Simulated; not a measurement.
# AlGaH (quartet): correlated methods under varied settings at scale of all distances = 0.870

What do other methods and options give for AlGaH (quartet) at this geometry, and how long do they take?

Method: the settings change from run to run; program: unnamed code, Gaussian basis.

12 further runs of the same task are left out: 8 that didn't finish, 4 set aside as unsound or not needed.

## (1) What is computed

The geometry derives from a PBE0/def2-TZVP stationary point (not a proven minimum). All distances are scaled together. No spin-orbit coupling is included. The filled d shell of Ga may be among the frozen orbitals whatever the setting's name suggests; the logs give the count.

3 atoms, charge 0, spin multiplicity 4.

Atoms are counted from 1 here; the program's logs count them from 0.

Bond lengths: Al1–Ga2 2.039 Å, Al1–H3 1.376 Å. Angles: Ga2–Al1–H3 180.0°.

## (2) MP2 on UHF/6-31G

Contents of in.yaml:

```yaml
crystal:
  periodic: [false, false, false]
  atoms:
    - {symbol: Al, position_ang: [0.000000, 0.000000, 0.220893]}
    - {symbol: Ga, position_ang: [0.000000, 0.000000, -1.818039]}
    - {symbol: H, position_ang: [0.000000, 0.000000, 1.597146]}
basis:
  gaussian: {orbitals: 6-31G}
magnetization: {spin_polarized: true, initial_magnetization: 3}
correlation: {method: mp2, electrons: all}
scf: {lower_state_search: full}
output: {forces: true}
```

On the command line:

```
$ dft run in.yaml --threads 1 --pin off --events-out ev --progress --plain --max-ram 2393MiB
```

What it wrote:

```text
Functional definition: HF
  name "HF"
  cite "Fock, Z. Phys. 61, 126 (1930) doi:10.1007/BF01340294"
  parent pbe
  exchange = exact_x
  correlation = 0
420 factors; integrals over basis functions are off by at most 1.2e-4 eV
mean field evaluation 1: about -58919.3086 eV, gradient 6.1e0 eV
mean field evaluation 2: about -58919.3527 eV, gradient 6.1e0 eV
mean field evaluation 4: about -58920.2054 eV, gradient 1.8e0 eV
mean field evaluation 8: about -58920.2878 eV, gradient 1.4e-1 eV
mean field evaluation 16: about -58874.8604 eV, gradient 1.8e2 eV
mean field evaluation 32: about -58920.2886 eV, gradient 1.0e-6 eV
mean field evaluation 64: about -58859.4143 eV, gradient 1.8e2 eV
mean field -58920.28858944 eV, -2165.2806680561 hartree, gradient 9.8e-6 eV, S^2 3.759604; 4 other end points of the search recorded, 0 dependent functions left out
reference -58920.28858944 eV, -2165.2806680561 hartree; 24, 21 occupied and 20, 23 virtual orbitals, 420 factors
second order -7.25474044 eV of doubles, -0.00000000 eV of singles
the calculation of the forces begins
Total energy: -58927.54332989 eV, -2165.5472748499 hartree
Atom 0 at     0.000000     0.000000     0.220893 Å, force    -0.000000    -0.000000     1.289884 eV/Å
Atom 1 at     0.000000     0.000000    -1.818039 Å, force    -0.000000    -0.000000    -5.901661 eV/Å
Atom 2 at     0.000000     0.000000     1.597146 Å, force     0.000000     0.000000     4.611777 eV/Å
Dipole moment:    -0.000000     0.000000     0.030445 e Å
```

Run time: 1.5 s. Hardware: 1 thread of Arm Neoverse V2, shared host.

From the report: ⟨S²⟩ of the determinant 3.760 (pure quartet: 3.75).

## (3) HF/STO-3G

Contents of in.yaml:

```yaml
crystal:
  periodic: [false, false, false]
  atoms:
    - {symbol: Al, position_ang: [0.000000, 0.000000, 0.220893]}
    - {symbol: Ga, position_ang: [0.000000, 0.000000, -1.818039]}
    - {symbol: H, position_ang: [0.000000, 0.000000, 1.597146]}
basis:
  gaussian: {orbitals: STO-3G}
magnetization: {spin_polarized: false, initial_magnetization: 3}
hamiltonian: {xc: hf}
output: {orbitals: {seedname: orbitals}}
```

Launched as before.

What it wrote:

```text
Functional definition: HF
  name "HF"
  cite "Fock, Z. Phys. 61, 126 (1930) doi:10.1007/BF01340294"
  parent pbe
  exchange = exact_x
  correlation = 0
279 factors; integrals over basis functions are off by at most 7.2e-5 eV
mean field evaluation 1: about -58240.7802 eV, gradient 1.4e1 eV
mean field evaluation 2: about -58240.7828 eV, gradient 1.4e1 eV
mean field evaluation 4: about -58244.4831 eV, gradient 7.4e0 eV
mean field evaluation 8: about -58246.3858 eV, gradient 2.0e0 eV
mean field evaluation 16: about -58246.7338 eV, gradient 1.2e0 eV
mean field evaluation 32: about -58245.7230 eV, gradient 5.8e0 eV
mean field evaluation 64: about -58246.4488 eV, gradient 2.8e0 eV
mean field evaluation 96: about -58246.6040 eV, gradient 1.8e0 eV
mean field evaluation 128: about -58245.3745 eV, gradient 4.2e0 eV
mean field evaluation 160: about -58246.4566 eV, gradient 8.0e-1 eV
mean field -58246.74803342 eV, -2140.5285091645 hartree, gradient 2.1e-6 eV, S^2 3.750000; 3 other end points of the search recorded, 0 dependent functions left out
reference -58246.74803342 eV, -2140.5285091645 hartree; 24, 21 occupied and 4, 7 virtual orbitals, 279 factors
Total energy: -58246.74803342 eV, -2140.5285091645 hartree
```

Run time: 0.6 s. Hardware: 1 thread of Arm Neoverse V2, shared host.

## (4) CASSCF(5,4)/6-31G

in.yaml, as its differences from that of step 3:

```diff
@@ -7,5 +7,4 @@
 basis:
-  gaussian: {orbitals: STO-3G}
+  gaussian: {orbitals: 6-31G}
 magnetization: {spin_polarized: false, initial_magnetization: 3}
-hamiltonian: {xc: hf}
-output: {orbitals: {seedname: orbitals}}
+correlation: {active_space: {window: {electrons: 5, orbitals: 4}}}
```

The command is unchanged.

What it wrote:

```text
Functional definition: HF
  name "HF"
  cite "Fock, Z. Phys. 61, 126 (1930) doi:10.1007/BF01340294"
  parent pbe
  exchange = exact_x
  correlation = 0
420 factors; integrals over basis functions are off by at most 1.2e-4 eV
mean field evaluation 1: about -58919.2835 eV, gradient 7.0e0 eV
mean field evaluation 2: about -58919.3186 eV, gradient 7.0e0 eV
mean field evaluation 4: about -58920.1643 eV, gradient 1.8e0 eV
mean field evaluation 8: about -58920.2225 eV, gradient 2.6e-1 eV
mean field -58920.22573959 eV, -2165.2783583663 hartree, gradient 9.0e-7 eV, S^2 3.750000; 0 other end points of the search recorded, 0 dependent functions left out
reference -58920.22573959 eV, -2165.2783583663 hartree; 24, 21 occupied and 20, 23 virtual orbitals, 420 factors
state -58920.22573959 eV, -2165.2783583663 hartree
Total energy: -58920.22573959 eV, -2165.2783583663 hartree
```

It took 1.5 s on 1 thread of Arm Neoverse V2, shared host.

From the report: 4 determinants; active occupations 2.00, 1.00, 1.00, 1.00. With so small a space the active step adds no correlation: the energy is the mean field's.

## (5) BCCD(T) on UHF/STO-3G

Contents of in.yaml:

```yaml
crystal:
  periodic: [false, false, false]
  atoms:
    - {symbol: Al, position_ang: [0.000000, 0.000000, 0.220893]}
    - {symbol: Ga, position_ang: [0.000000, 0.000000, -1.818039]}
    - {symbol: H, position_ang: [0.000000, 0.000000, 1.597146]}
basis:
  gaussian: {orbitals: STO-3G}
magnetization: {spin_polarized: true, initial_magnetization: 3}
correlation: {method: bccd_t, electrons: all, diis_vectors: 4}
scf: {lower_state_search: off}
```

Launched as before.

What it wrote:

```text
Functional definition: HF
  name "HF"
  cite "Fock, Z. Phys. 61, 126 (1930) doi:10.1007/BF01340294"
  parent pbe
  exchange = exact_x
  correlation = 0
these checks for a lower state are left out or cut short: stability, starts, cluster_reference, orbital_swaps, neighbouring_geometries, increment
279 factors; integrals over basis functions are off by at most 7.2e-5 eV
mean field evaluation 1: about -58239.3611 eV, gradient 1.2e1 eV
mean field evaluation 2: about -58239.3644 eV, gradient 1.2e1 eV
mean field evaluation 4: about -58242.3845 eV, gradient 4.6e0 eV
mean field evaluation 8: about -58241.9548 eV, gradient 3.9e0 eV
mean field evaluation 16: about -58246.7767 eV, gradient 4.3e-1 eV
mean field -58246.78964655 eV, -2140.5300384185 hartree, gradient 1.8e-6 eV, S^2 3.755222; 0 other end points of the search recorded, 0 dependent functions left out
reference -58246.78964655 eV, -2140.5300384185 hartree; 24, 21 occupied and 4, 7 virtual orbitals, 279 factors
second order -1.18504357 eV of doubles, -0.00000000 eV of singles
cycle   1  -1.40739371 eV  change   -2.2e-1 eV  update   5.6e-2
cycle   2  -1.53257735 eV  change   -1.3e-1 eV  update   2.2e-2
cycle   3  -1.54371816 eV  change   -1.1e-2 eV  update   7.6e-3
cycle   4  -1.54283302 eV  change    8.9e-4 eV  update   3.8e-3
cycle   5  -1.54364834 eV  change   -8.2e-4 eV  update   2.5e-3
cycle   6  -1.54410560 eV  change   -4.6e-4 eV  update   2.1e-3
cycle   7  -1.54532925 eV  change   -1.2e-3 eV  update   1.9e-3
cycle   8  -1.54646083 eV  change   -1.1e-3 eV  update   1.5e-3
cycle   9  -1.54779564 eV  change   -1.3e-3 eV  update   1.2e-3
cycle  10  -1.54859799 eV  change   -8.0e-4 eV  update   9.4e-4
cycle  11  -1.54921018 eV  change   -6.1e-4 eV  update   7.1e-4
cycle  12  -1.54939807 eV  change   -1.9e-4 eV  update   4.5e-4
cycle  13  -1.54945434 eV  change   -5.6e-5 eV  update   2.8e-4
cycle  14  -1.54944631 eV  change    8.0e-6 eV  update   1.7e-4
cycle  15  -1.54944713 eV  change   -8.2e-7 eV  update   1.2e-4
cycle  16  -1.54947048 eV  change   -2.3e-5 eV  update   9.7e-5
cycle  17  -1.54950642 eV  change   -3.6e-5 eV  update   7.8e-5
cycle  18  -1.54953334 eV  change   -2.7e-5 eV  update   6.3e-5
cycle  19  -1.54955109 eV  change   -1.8e-5 eV  update   5.8e-5
cycle  20  -1.54957704 eV  change   -2.6e-5 eV  update   5.3e-5
cycle  21  -1.54960558 eV  change   -2.9e-5 eV  update   4.7e-5
cycle  22  -1.54962665 eV  change   -2.1e-5 eV  update   3.9e-5
cycle  23  -1.54964340 eV  change   -1.7e-5 eV  update   3.0e-5
cycle  24  -1.54965552 eV  change   -1.2e-5 eV  update   2.4e-5
perturbative correction -0.05455470 eV, -0.0020048481 hartree
Total energy: -58248.39385676 eV, -2140.5889920566 hartree
Checks for a lower state left out: stability, starts, cluster_reference, orbital_swaps, neighbouring_geometries, increment
```

Run time: 1.5 s. Hardware: 1 thread of Arm Neoverse V2, shared host.

From the report: ⟨S²⟩ of the determinant 3.755 (pure quartet: 3.75); correlation -1.6042 eV; largest double amplitude 0.06.

## (6) MP2 on UHF/6-31G

in.yaml, as its differences from that of step 5:

```diff
@@ -7,5 +7,5 @@
 basis:
-  gaussian: {orbitals: STO-3G}
+  gaussian: {orbitals: 6-31G, fitting: {mean_field: def2-universal-jkfit}}
 magnetization: {spin_polarized: true, initial_magnetization: 3}
-correlation: {method: bccd_t, electrons: all, diis_vectors: 4}
-scf: {lower_state_search: off}
+correlation: {method: mp2, electrons: outside_noble_gas}
+output: {forces: true}
```

Same command.

What it wrote:

```text
Functional definition: HF
  name "HF"
  cite "Fock, Z. Phys. 61, 126 (1930) doi:10.1007/BF01340294"
  parent pbe
  exchange = exact_x
  correlation = 0
412 factors; integrals over basis functions are off by at most 5.1e-2 eV
mean field evaluation 1: about -58919.3520 eV, gradient 6.1e0 eV
mean field evaluation 2: about -58920.0236 eV, gradient 2.9e0 eV
mean field evaluation 4: about -58920.2543 eV, gradient 8.2e-1 eV
mean field evaluation 8: about -58920.2843 eV, gradient 1.5e-6 eV
mean field -58920.28433833 eV, -2165.2805118305 hartree, gradient 1.5e-6 eV, S^2 3.759604; 0 other end points of the search recorded, 0 dependent functions left out
19 core orbitals not correlated: weight in the atoms' cores, before any rotation towards them, 0.995 or more for the frozen orbitals, at most 0.002 for the correlated occupied ones
reference -58920.28433833 eV, -2165.2805118305 hartree; 5, 2 occupied and 20, 23 virtual orbitals, 412 factors
second order -1.17489102 eV of doubles, -0.00000000 eV of singles
the calculation of the forces begins
Total energy: -58921.45922936 eV, -2165.3236882793 hartree
Atom 0 at     0.000000     0.000000     0.220893 Å, force     0.000000     0.000000     1.487799 eV/Å
Atom 1 at     0.000000     0.000000    -1.818039 Å, force    -0.000000    -0.000000    -6.113124 eV/Å
Atom 2 at     0.000000     0.000000     1.597146 Å, force     0.000000    -0.000000     4.625325 eV/Å
Dipole moment:    -0.000000    -0.000000     0.036472 e Å
```

It took 0.6 s on 1 thread of Arm Neoverse V2, shared host.

From the report: ⟨S²⟩ of the determinant 3.760 (pure quartet: 3.75).

[end of part 1 of 2]
